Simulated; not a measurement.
# InGa₃N₄: two normal modes frozen in, part 2 of 4

Aim: map the energy of InGa3N4 (P3m1, No. 156; 8 atoms in the cell) over two coordinates, and find its wells, ridges and stiffness.

DFT PBE, scalar-relativistic, plane waves, PAW. The steps go on from the part before.

## Step 3: Relaxing cell and atoms

Contents of input.yaml:

```yaml
crystal:
  lattice:
    - [3.3056061984, 0.0, 0.0]
    - [-1.6528030992, 2.8627389427, 0.0]
    - [0.0, 0.0, 10.825164]
  atoms:
    - { symbol: In, position: [0.0, 0.0, 0.998534] }
    - { symbol: Ga, position: [0.66666667, 0.33333333, 0.259491] }
    - { symbol: Ga, position: [0.66666667, 0.33333333, 0.738009] }
    - { symbol: Ga, position: [0.0, 0.0, 0.498224] }
    - { symbol: "N", position: [0.66666667, 0.33333333, 0.079963] }
    - { symbol: "N", position: [0.66666667, 0.33333333, 0.555965] }
    - { symbol: "N", position: [0.0, 0.0, 0.316436] }
    - { symbol: "N", position: [0.0, 0.0, 0.795179] }
basis:
  ecutwfc: 520.0
kpoints:
  mp_grid: { grid: [12, 12, 4] }
hamiltonian:
  xc: pbe
scf:
  occupations: { method: gaussian, width: 0.02 }
output:
  forces: true
  stress: true
  eigenvalues: true
  write_density: true
  write_potential: true
  elf: true
  volumetric_format: npy
relax:
  adjacent_minimum: "off"
  f_tol: 0.005
  max_steps: 80
  cell: { stress_tol: 0.05 }
```

Launch:

```sh
> dft run input.yaml --threads 2 --pin off --max-ram 4096MiB --backend cpu --events-out ev --progress --plain --runs-dir out
```

Log:

```text
Warning: RAYON_NUM_THREADS=2 ignored (pool sized by the plan → 2); use --threads N
Engine: dft, aarch64-unknown-linux-gnu
Pseudopotentials: kind: paw
Pseudopotential: In, paw, valence charge 13, recommended cutoff 420 eV (normal), In.paw
Pseudopotential: Ga, paw, valence charge 13, recommended cutoff 420 eV (normal), Ga.paw
Pseudopotential: N, paw, valence charge 5, recommended cutoff 420 eV (normal), N.paw
Functional definition: PBE
  parameter kappa = 0.804
  parameter beta = 0.06672455060314922
  exchange = pbe_x(kappa = kappa, mu = beta*pi^2/3)
  correlation = pbe_c(beta = beta)
Crystal: 8 atoms, lattice volume = 102.439 Å³
Basis set: ecut = 520 eV, 2765 PW (Γ), exchange–correlation on 50×50×162 points (8 copies of the dense FFT grid, shifted against one another)
Bands: 44, of which v1, the nominal top of the filled ones, is band 36 counted from 1 (35 counted from 0)
Symmetry: 6 space group operations
Space group: P3m1 (ITA 156), of the structure as read, at distance tolerance 4.7e-5 Å
k-points: 69 of 576 (time reversal used)
Non-local potential: In, projectors of the file, l = 0: 2, l = 1: 2, l = 2: 2, l = 3: 2
Non-local potential: Ga, projectors of the file, l = 0: 2, l = 1: 2, l = 2: 3, l = 3: 1
Non-local potential: N, projectors of the file, l = 0: 2, l = 1: 2, l = 2: 1
PAW form: soft (Blöchl's): semilocal exchange-correlation on the pseudo side does not see the compensation charge
PAW one-centre angular grid: In, 590 points (default); XC on 64 Gauss nodes
PAW one-centre angular grid: Ga, 590 points (default); XC on 64 Gauss nodes
PAW one-centre angular grid: N, 110 points (default); XC on 64 Gauss nodes
Initial density: superposition of atomic densities (neutral atoms: chi_scale 0, normalization atom), corrected by the library's trained network
Initial wavefunctions: pseudopotential atomic-orbital guess
Functional: x = pbe(κ = 0.804, μ = 0.2195149727645171), c = pbe(β = 0.06672455060314922)
SCF iter   1: F=—  HF=-18484.944931 eV  |F-HF|=—  |Δ(HF+E_count)|=         —  Δρ=2.27e-3  dr2=8.04e-3  ethr=1.77e-3  ⟨swp⟩=6.6  Hψ=11560  notcnv=0  defer=1
preconditioner: auto → Resta (q_TF=auto, 2.573 Å⁻¹)  ε∞=4.9  [insulator: Δε(μ)=0.586 eV  Ē_g=15.839 eV  σ=0.020 eV  W_gap=1.00  n_scr=38 (ndim 8)  ℏωp=31.1 eV  f_vac=0.011  D(μ)=0.00/eV (n_scr^D=0)  ε∞_Penn≈4.9]
SCF iter   2: F=—  HF=-18484.944287 eV  |F-HF|=—  |Δ(HF+E_count)|=   6.44e-4  Δρ=9.52e-4  dr2=8.34e-4  ethr=1.12e-5  ⟨swp⟩=2.0  Hψ=5363  notcnv=0  defer=244
SCF iter   3: F=—  HF=-18484.944360 eV  |F-HF|=—  |Δ(HF+E_count)|=   7.23e-5  Δρ=4.69e-4  dr2=2.80e-4  ethr=1.16e-6  ⟨swp⟩=2.0  Hψ=3477  notcnv=0  defer=244
SCF iter   4: F=—  HF=-18484.944416 eV  |F-HF|=—  |Δ(HF+E_count)|=   5.60e-5  Δρ=1.36e-4  dr2=2.26e-5  ethr=3.88e-7  ⟨swp⟩=3.0  Hψ=5252  notcnv=0  defer=244
SCF iter   5: F=—  HF=-18484.944368 eV  |F-HF|=—  |Δ(HF+E_count)|=   4.80e-5  Δρ=6.01e-5  dr2=3.89e-6  ethr=3.13e-8  ⟨swp⟩=2.0  Hψ=5183  notcnv=0  defer=244
SCF iter   6: F=—  HF=-18484.944369 eV  |F-HF|=—  |Δ(HF+E_count)|=   1.23e-6  Δρ=2.29e-5  dr2=6.05e-7  ethr=5.41e-9  ⟨swp⟩=2.0  Hψ=5198  notcnv=0  defer=244
SCF iter   7: F=-18484.944369 eV  HF=-18484.944369 eV  |F-HF|=1.07e-8  |Δ(HF+E_count)|=   1.98e-7  Δρ=9.12e-6  dr2=8.31e-8  ethr=1.39e-10  ⟨swp⟩=13.7  Hψ=23711  notcnv=0
SCF 1 converged in 7 iterations: F = -18484.944369 eV  dr2 = 8.31e-8
  Residual-converged pass: ⟨swp⟩=1.0  Hψ=3313  notcnv=0  max |occ|·‖R‖ = 7.1e-9 eV (tolerance 1.0e-8 eV)  dr2=8.31e-8  dr2_onsite=2.01e-8  max |Δocc| = 4.6e-107
relax step   1: F+E_penalty+E_count = -18484.94436894 eV  Δ(F+E_penalty+E_count) = +0.000e0 eV  max|allowed force component| = 6.156e-2 eV/Å  Δτ_max = 0.0000 Å  P = -0.138 GPa  Ω = 102.439 Å³  (7 SCF iters, dr2 threshold 1.00e-7 eV, accepted)
Crystal: 8 atoms, lattice volume = 102.348 Å³
Initial density: handed on by an earlier stage of this run
Initial wavefunctions: those handed on with the density
iter 1 solved again at ethr=2.43e-7 eV; its pass at ethr=3.10e-3 eV (dr2=1.75e-4 eV) is discarded
SCF iter   1: F=—  HF=-18484.944924 eV  |F-HF|=—  |Δ(HF+E_count)|=         —  Δρ=5.96e-4  dr2=1.90e-4  ethr=2.43e-7  ⟨swp⟩=2.8  Hψ=13669  notcnv=0
preconditioner: auto → Resta (q_TF=auto, 2.573 Å⁻¹)  ε∞=4.9  [insulator: Δε(μ)=0.599 eV  Ē_g=15.850 eV  σ=0.020 eV  W_gap=1.00  n_scr=38 (ndim 8)  ℏωp=31.1 eV  f_vac=0.011  D(μ)=0.00/eV (n_scr^D=0)  ε∞_Penn≈4.9]
SCF iter   2: F=—  HF=-18484.944837 eV  |F-HF|=—  |Δ(HF+E_count)|=   8.67e-5  Δρ=2.76e-4  dr2=3.92e-5  ethr=2.43e-7  ⟨swp⟩=2.3  Hψ=4169  notcnv=0
SCF iter   3: F=—  HF=-18484.944831 eV  |F-HF|=—  |Δ(HF+E_count)|=   6.27e-6  Δρ=9.13e-5  dr2=7.21e-6  ethr=5.44e-8  ⟨swp⟩=2.9  Hψ=5584  notcnv=0
SCF iter   4: F=—  HF=-18484.944830 eV  |F-HF|=—  |Δ(HF+E_count)|=   8.40e-7  Δρ=2.42e-5  dr2=1.09e-6  ethr=1.00e-8  ⟨swp⟩=2.6  Hψ=4890  notcnv=0
SCF iter   5: F=-18484.944830 eV  HF=-18484.944830 eV  |F-HF|=1.54e-7  |Δ(HF+E_count)|=   7.23e-8  Δρ=1.29e-5  dr2=1.61e-7  ethr=3.29e-10  ⟨swp⟩=10.3  Hψ=25485  notcnv=0
SCF 2 converged in 5 iterations: F = -18484.944830 eV  dr2 = 1.61e-7
  Residual-converged pass: ⟨swp⟩=1.0  Hψ=3314  notcnv=0  max |occ|·‖R‖ = 7.0e-9 eV (tolerance 1.0e-8 eV)  dr2=1.61e-7  dr2_onsite=1.05e-7  max |Δocc| = 5.5e-110
relax step   2: F+E_penalty+E_count = -18484.94483008 eV  Δ(F+E_penalty+E_count) = -4.611e-4 eV  max|allowed force component| = 1.507e-2 eV/Å  Δτ_max = 0.0040 Å  P = +0.005 GPa  Ω = 102.348 Å³  energy of the carried Pulay correction = +8.304e-6 eV  (5 SCF iters, dr2 threshold 2.37e-7 eV, accepted)
Crystal: 8 atoms, lattice volume = 102.347 Å³
iter 1 solved again at ethr=5.21e-9 eV; its pass at ethr=3.10e-3 eV (dr2=3.75e-6 eV) is discarded
SCF iter   1: F=—  HF=-18484.944889 eV  |F-HF|=—  |Δ(HF+E_count)|=         —  Δρ=9.34e-5  dr2=3.84e-6  ethr=5.21e-9  ⟨swp⟩=2.1  Hψ=13308  notcnv=0
preconditioner: auto → Resta (q_TF=auto, 2.573 Å⁻¹)  ε∞=4.9  [insulator: Δε(μ)=0.595 eV  Ē_g=15.849 eV  σ=0.020 eV  W_gap=1.00  n_scr=38 (ndim 8)  ℏωp=31.1 eV  f_vac=0.011  D(μ)=0.00/eV (n_scr^D=0)  ε∞_Penn≈4.9]
SCF iter   2: F=—  HF=-18484.944842 eV  |F-HF|=—  |Δ(HF+E_count)|=   4.68e-5  Δρ=4.46e-5  dr2=9.96e-7  ethr=5.21e-9  ⟨swp⟩=3.0  Hψ=5481  notcnv=0
SCF iter   3: F=—  HF=-18484.944842 eV  |F-HF|=—  |Δ(HF+E_count)|=   1.39e-7  Δρ=1.49e-5  dr2=1.94e-7  ethr=1.38e-9  ⟨swp⟩=2.1  Hψ=4873  notcnv=0
SCF iter   4: F=—  HF=-18484.944842 eV  |F-HF|=—  |Δ(HF+E_count)|=   2.65e-8  Δρ=4.26e-6  dr2=2.72e-8  ethr=2.70e-10  ⟨swp⟩=2.0  Hψ=5244  notcnv=0
SCF iter   5: F=-18484.944842 eV  HF=-18484.944842 eV  |F-HF|=5.42e-9  |Δ(HF+E_count)|=   1.48e-9  Δρ=2.26e-6  dr2=6.06e-9  ethr=1.97e-11  ⟨swp⟩=7.3  Hψ=16904  notcnv=0
SCF 3 converged in 5 iterations: F = -18484.944842 eV  dr2 = 6.06e-9
relax step   3: F+E_penalty+E_count = -18484.94484202 eV  Δ(F+E_penalty+E_count) = -1.194e-5 eV  max|allowed force component| = 6.034e-3 eV/Å  Δτ_max = 0.0006 Å  P = +0.003 GPa  Ω = 102.347 Å³  energy of the carried Pulay correction = +8.350e-6 eV  (5 SCF iters, dr2 threshold 1.42e-8 eV, accepted)
Crystal: 8 atoms, lattice volume = 102.349 Å³
iter 1 solved again at ethr=4.73e-10 eV; its pass at ethr=3.10e-3 eV (dr2=3.40e-7 eV) is discarded
SCF iter   1: F=—  HF=-18484.944890 eV  |F-HF|=—  |Δ(HF+E_count)|=         —  Δρ=1.94e-5  dr2=3.56e-7  ethr=4.73e-10  ⟨swp⟩=2.5  Hψ=12099  notcnv=0
preconditioner: auto → Resta (q_TF=auto, 2.573 Å⁻¹)  ε∞=4.9  [insulator: Δε(μ)=0.594 eV  Ē_g=15.849 eV  σ=0.020 eV  W_gap=1.00  n_scr=38 (ndim 8)  ℏωp=31.1 eV  f_vac=0.011  D(μ)=0.00/eV (n_scr^D=0)  ε∞_Penn≈4.9]
SCF iter   2: F=—  HF=-18484.944844 eV  |F-HF|=—  |Δ(HF+E_count)|=   4.62e-5  Δρ=9.68e-6  dr2=7.27e-8  ethr=4.73e-10  ⟨swp⟩=2.2  Hψ=4819  notcnv=0
SCF iter   3: F=—  HF=-18484.944844 eV  |F-HF|=—  |Δ(HF+E_count)|=   1.06e-8  Δρ=3.27e-6  dr2=1.25e-8  ethr=1.01e-10  ⟨swp⟩=2.0  Hψ=4887  notcnv=0
SCF iter   4: F=-18484.944844 eV  HF=-18484.944844 eV  |F-HF|=3.93e-10  |Δ(HF+E_count)|=   1.79e-9  Δρ=1.03e-6  dr2=1.57e-9  ethr=3.16e-12  ⟨swp⟩=5.1  Hψ=18456  notcnv=0
SCF 4 converged in 4 iterations: F = -18484.944844 eV  dr2 = 1.57e-9
relax step   4: F+E_penalty+E_count = -18484.94484384 eV  Δ(F+E_penalty+E_count) = -1.826e-6 eV  max|allowed force component| = 2.517e-3 eV/Å  Δτ_max = 0.0002 Å  P = -0.000 GPa  Ω = 102.349 Å³  energy of the carried Pulay correction = +8.208e-6 eV  (4 SCF iters, dr2 threshold 2.28e-9 eV, accepted)
Initial wavefunctions: pseudopotential atomic-orbital guess (no wavefunctions were taken with the density)
iter 1 solved again at ethr=3.54e-8 eV; its pass at ethr=3.10e-3 eV (dr2=2.55e-5 eV) is discarded
SCF iter   1: F=—  HF=-18484.944877 eV  |F-HF|=—  |Δ(HF+E_count)|=         —  Δρ=1.68e-5  dr2=7.33e-9  ethr=3.54e-8  ⟨swp⟩=3.4  Hψ=20623  notcnv=0
SCF iter   2: F=—  HF=-18484.944836 eV  |F-HF|=—  |Δ(HF+E_count)|=   4.05e-5  Δρ=8.51e-6  dr2=2.28e-9  ethr=1.02e-11  ⟨swp⟩=3.0  Hψ=6225  notcnv=0
SCF iter   3: F=—  HF=-18484.944837 eV  |F-HF|=—  |Δ(HF+E_count)|=   8.03e-7  Δρ=1.85e-6  dr2=5.91e-10  ethr=3.16e-12  ⟨swp⟩=2.0  Hψ=4353  notcnv=0
SCF iter   4: F=-18484.944837 eV  HF=-18484.944837 eV  |F-HF|=1.09e-11  |Δ(HF+E_count)|=   3.45e-8  Δρ=2.04e-7  dr2=4.76e-11  ethr=1.00e-12  ⟨swp⟩=4.9  Hψ=15218  notcnv=0
SCF 5 converged in 4 iterations: F = -18484.944837 eV  dr2 = 4.76e-11
relax step   5: F+E_penalty+E_count = -18484.94483731 eV  Δ(F+E_penalty+E_count) = +6.530e-6 eV  max|allowed force component| = 2.506e-3 eV/Å  Δτ_max = 0.0000 Å  P = -0.000 GPa  Ω = 102.349 Å³  stress off target by 1.04e-2 GPa  SCF on the basis re-selected at this cell (its energy is not comparable with the rows above)  (4 SCF iters)
basis re-selected at this cell: Δ(F+E_penalty+E_count) = +6.530e-6 eV, ΔP = -0.000 GPa vs the last step (what re-selecting the basis moved, of the pressure what is left beyond the Pulay correction that the steps carried, after the strain that the cell walked since its last selection, with what the two solves' SCF thresholds leave and, on support functions, any second-order correction that the steps lacked; it is no measure of the basis error at this ecutwfc). This SCF's stress stands 1.04e-2 GPa from its target on what of the cell is left free (relax.cell.stress_tol is 5.00e-2 GPa) and its largest allowed force component is 2.51e-3 eV/Å (relax.f_tol is 5.00e-3 eV/Å): within both
SCF converged after 4 iterations
Free energy (F): -18484.944837 eV
Harris-Foulkes:  -18484.944837 eV  (|F-HF|=1.09e-11)
Internal energy: -18484.944837 eV  (E = F + TS)
E sigma→0 (E₀):  -18484.944837 eV
Fermi energy:    9.799809 eV
--- Per-component energies (eV) ---
  E_band       = -45.911583
  E_kinetic    = 1109.627232
  E_local      = -7327.638636  (includes V_loc(G=0)·N_el)
  E_nonlocal   = 1839.654625
  E_hartree    = 3274.873600
  E_xc         = -658.654290
  E_vxc        = -574.193995  (∫ρ·V_xc dr)
  E_paw        = -10648.091029  (= ΣΔE_a)
  E_vpaw       = -1643.108016  (= ΣTr[D̂ρ^β])
  E_aug_tail   = 0.000006  (compensation charges beyond the density's cutoff)
  E_ewald      = -6074.716346
  E_smearing   = -0.000000  (= −TS)
  E_closure    = 0.000000  (closes the sum)
  Σ components = -18484.944837   (vs F -18484.944837, Δ=0.00e0)
--- Forces (eV/Å), atoms counted from 1 ---
  atom   1  In    -0.00000000    -0.00000000     0.00250561
  atom   2  Ga     0.00000000     0.00000000     0.00109450
  atom   3  Ga     0.00000000     0.00000000     0.00126457
  atom   4  Ga     0.00000000    -0.00000000     0.00116697
  atom   5  N      0.00000000    -0.00000000    -0.00206947
  atom   6  N      0.00000000     0.00000000    -0.00115580
  atom   7  N      0.00000000    -0.00000000    -0.00076532
  atom   8  N     -0.00000000    -0.00000000    -0.00204257
  max |Σ_I F_I| component: 1.50e-6 eV/Å
--- Stress (GPa, compression-positive) ---
       -0.005754       0.000000       0.000000
       -0.000000      -0.005754      -0.000000
        0.000000      -0.000000       0.010409
  P = ⅓ Tr σ = -0.0004 GPa (-0.004 kbar)
--- Band table (eV; the first three rows and the last of 69) ---
  k-point 0: bands = ["-6.1720", "-5.8084", "-5.7030", "-5.5497", "-4.4004", "-4.4004", "-4.3085", "-4.3085", "-4.2956", "-4.1857", "-4.1857", "-4.1779", "-4.1779", "-4.0626", "-4.0626", "-4.0490", "-4.0490", "-3.9278", "-3.9278", "-3.8596", "-3.7512", "-3.5994", "-3.5994", "-2.5292", "2.6420", "5.3509", "5.5706", "8.1109", "8.1109", "8.5413", "8.5413", "8.8217", "8.8217", "9.0943", "9.5025", "9.5025", "10.0967", "12.4954", "12.7354", "12.9207", "16.2288", "17.6398", "18.0035", "18.4312"]
  k-point 1: bands = ["-6.1531", "-5.8483", "-5.6906", "-5.5461", "-4.4005", "-4.4005", "-4.3085", "-4.3085", "-4.2809", "-4.1870", "-4.1870", "-4.1763", "-4.1763", "-4.0622", "-4.0622", "-4.0499", "-4.0499", "-4.0485", "-3.9276", "-3.9276", "-3.5994", "-3.5994", "-3.4561", "-2.6716", "2.8891", "4.4398", "6.5153", "8.1261", "8.1261", "8.4898", "8.4898", "8.5037", "8.8671", "8.8671", "9.4934", "9.4934", "10.6182", "12.1778", "12.7045", "13.0517", "16.2965", "17.7996", "18.0124", "18.4263"]
  k-point 2: bands = ["-6.1299", "-5.8876", "-5.6829", "-5.5428", "-4.4005", "-4.4005", "-4.3085", "-4.3085", "-4.2531", "-4.1880", "-4.1880", "-4.1749", "-4.1749", "-4.1484", "-4.0617", "-4.0617", "-4.0508", "-4.0508", "-3.9275", "-3.9275", "-3.5994", "-3.5994", "-3.1386", "-2.9377", "3.5048", "3.5818", "7.4687", "7.6216", "8.1441", "8.1441", "8.4437", "8.4437", "8.9047", "8.9047", "9.4837", "9.4837", "11.1702", "11.7321", "12.6992", "13.1161", "16.3645", "17.8769", "18.3089", "18.4213"]
  k-point 68: bands = ["-5.7311", "-5.5515", "-5.5319", "-5.4229", "-4.3451", "-4.2631", "-4.2608", "-4.2313", "-4.1979", "-4.1377", "-4.1356", "-4.1162", "-4.0524", "-4.0385", "-4.0043", "-3.9762", "-3.8462", "-3.7851", "-3.7126", "-3.6712", "-2.4327", "-2.3083", "-2.2646", "-1.3608", "3.4617", "3.5602", "3.7120", "4.4969", "4.5119", "4.8937", "6.2468", "6.6187", "6.9666", "7.2401", "7.2611", "7.3434", "14.3892", "15.1033", "15.1913", "15.3129", "15.8775", "16.0510", "16.7590", "17.0721"]
--- Relaxed structure (4 steps of the walk, 4 accepted, 1 SCFs on fresh bases) ---
  F+E_penalty+E_count = -18484.94483731 eV   max|allowed force component| = 2.506e-3 eV/Å   (the final SCF, on the basis selected at the relaxed cell)
  cell:  # Å, volume = 102.3490 Å³
    - [3.3033186128385896, -1.8141556883466632e-33, -8.104168657416837e-20]
    - [-1.6516593064192948, 2.8607578355121914, 4.0520843287083874e-20]
    - [-2.653944527421033e-19, 5.10132197734799e-37, 10.830585161103208]
  atoms:
    - { symbol: In, position: [-9.350258736595093e-18, -1.8503717008154225e-17, 0.9982996134428613] }
    - { symbol: Ga, position: [0.6666666666666666, 0.33333333333333337, 0.25918894110448754] }
    - { symbol: Ga, position: [0.6666666666666666, 0.33333333333333337, 0.7380399920395074] }
    - { symbol: Ga, position: [-9.139333178733227e-18, -1.8503717008154225e-17, 0.4984920326547231] }
    - { symbol: N, position: [0.6666666666666666, 0.33333333333333337, 0.07958438606620671] }
    - { symbol: N, position: [0.6666666666666666, 0.33333333333333337, 0.5560891286328693] }
    - { symbol: N, position: [-9.174365661036679e-18, -1.8503717008154225e-17, 0.31662058618988087] }
    - { symbol: N, position: [-9.122839626157408e-18, -1.8503717008154225e-17, 0.7954863198694634] }
```

It took 1.9 min on 2 threads of Arm Neoverse V1, shared host; peak memory 0.62 GiB.

Relaxation path:

| step | E - E(step 1) (eV/cell) | largest force component (eV/Å) | pressure (GPa) | volume (Å³) |
| --- | --- | --- | --- | --- |
| 1 | 0.0000 | 0.0616 | -0.14 | 102.44 |
| 2 | -0.0005 | 0.0151 | 0.01 | 102.35 |
| 3 | -0.0005 | 0.0060 | 0.00 | 102.35 |
| 4 | -0.0005 | 0.0025 | 0.00 | 102.35 |
| 5 | -0.0005 | 0.0025 | 0.00 | 102.35 |

Step 1 is the start. Step 5 repeats the geometry before it on a plane-wave basis chosen anew for that cell, so its energy need not be comparable with the rows above.

|  | before | after | change |
| --- | --- | --- | --- |
| a (Å) | 3.306 | 3.303 | -0.1 % |
| b (Å) | 3.306 | 3.303 | -0.1 % |
| c (Å) | 10.825 | 10.831 | +0.1 % |
| volume (Å³/atom) | 12.80 | 12.79 | -0.1 % |
| shortest distance (Å) | 1.943 | 1.945 | +0.1 % |
| space group (0.01 Å) | P3m1 | P3m1 | same |

The run keeps the 6 symmetry operations of the start, so it could not have lowered the symmetry.

Density in a lattice plane of the grid's cell (edges 3.30 and 10.83 Å, at 1.000 of the third edge), which holds In and Ga and N.

Values in e/Å³, 12 rows by 6 columns:
```
 0.99  0.47  0.12  0.06  0.12  0.47
 2.80  1.14  0.23  0.11  0.23  1.14
 2.18  1.02  0.35  0.32  0.33  1.02
 0.09  0.10  0.12  0.15  0.12  0.10
 0.41  0.25  0.26  0.32  0.26  0.25
47.22  3.35  0.32  0.25  0.32  3.35
 0.75  0.39  0.12  0.06  0.12  0.39
 3.50  1.68  0.30  0.15  0.30  1.68
 0.98  0.55  0.28  0.31  0.26  0.55
 0.07  0.07  0.11  0.15  0.11  0.07
 0.77  0.39  0.31  0.40  0.31  0.39
13.14  4.16  0.39  0.21  0.39  4.16
```
Columns run along the first of these edges and rows up along the second, over one cell in 6 and 12 even steps from the bottom left corner. Atoms in the plane (fractional): In at (1.00, 1.00), Ga at (1.00, 0.50), N at (1.00, 0.32), N at (1.00, 0.80).

ELF in the same plane.

Ten even steps from ' ' (0.00) to '@' (0.81):
```
..::--......--::
----::..  ..::--
@@@@##::..::##@@
  ##@@==::==@@##
%%@@%%::::::%%@@
**++--::::::--++
    ..::::::..  
....--++**++--..
..::--**##**--::
--  ::==**==::  
..::::......::::
####==..  ..==##
**@@%%--..--%%@@
::%%@@--::--@@%%
@@@@**::::::**@@
::::....::....::
    ..--==--..  
::::::**##**::::
..::::++##++::::
    ::::==::::  
```
Columns run along the first of these edges and rows up along the second, over one cell in 8 and 20 even steps from the bottom left corner. Atoms in the plane (fractional): In at (1.00, 1.00), Ga at (1.00, 0.50), N at (1.00, 0.32), N at (1.00, 0.80).

Both are smooth fields of the valence electrons: close to the nuclei they are not physical.

Outside the cores ELF peaks at 0.86 on the N–Ga line, 0.7 Å from N; 0.85 in the shell around N, 0.6 Å from N.

## Step 4: The zero of the map

Contents of input.yaml:

```yaml
crystal:
  lattice:
    - [3.3033186128, 0.0, 0.0]
    - [-1.6516593064, 2.8607578355, 0.0]
    - [0.0, 0.0, 10.8305851611]
  atoms:
    - { symbol: In, position: [0.0, 0.0, 0.9982996134] }
    - { symbol: Ga, position: [0.6666666667, 0.3333333333, 0.2591889411] }
    - { symbol: Ga, position: [0.6666666667, 0.3333333333, 0.738039992] }
    - { symbol: Ga, position: [0.0, 0.0, 0.4984920327] }
    - { symbol: "N", position: [0.6666666667, 0.3333333333, 0.0795843861] }
    - { symbol: "N", position: [0.6666666667, 0.3333333333, 0.5560891286] }
    - { symbol: "N", position: [0.0, 0.0, 0.3166205862] }
    - { symbol: "N", position: [0.0, 0.0, 0.7954863199] }
basis:
  ecutwfc: 520.0
kpoints:
  mp_grid: { grid: [12, 12, 4] }
hamiltonian:
  xc: pbe
scf:
  occupations: { method: gaussian, width: 0.05 }
output:
  forces: true
  stress: true
  eigenvalues: true
```

Launch:

```sh
> dft run input.yaml --threads 2 --pin off --max-ram 4096MiB --backend cpu --events-out ev --progress --plain --runs-dir out
```

Log (excerpt; [...] marks lines left out):

```text
Warning: RAYON_NUM_THREADS=2 ignored (pool sized by the plan → 2); use --threads N
[...]
[... 5 set-up lines as earlier in the session ...]
[...]
Crystal: 8 atoms, lattice volume = 102.349 Å³
[...]
  atom   5  N      0.00000000     0.00000000    -0.00213724
  atom   6  N      0.00000000    -0.00000000    -0.00113280
  atom   7  N      0.00000000     0.00000000    -0.00074649
  atom   8  N      0.00000000     0.00000000    -0.00201858
[...]
--- Stress (GPa, compression-positive) ---
       -0.005446       0.000000       0.000000
        0.000000      -0.005446      -0.000000
        0.000000       0.000000       0.010880
  P = ⅓ Tr σ = -0.0000 GPa (-0.000 kbar)
--- Band table (eV; the first three rows and the last of 69) ---
[...]
```

Run time: 21 s. Hardware: 2 threads of Arm Neoverse V1, shared host; peak memory 0.59 GiB.

(Continued in part 3 of 4.)
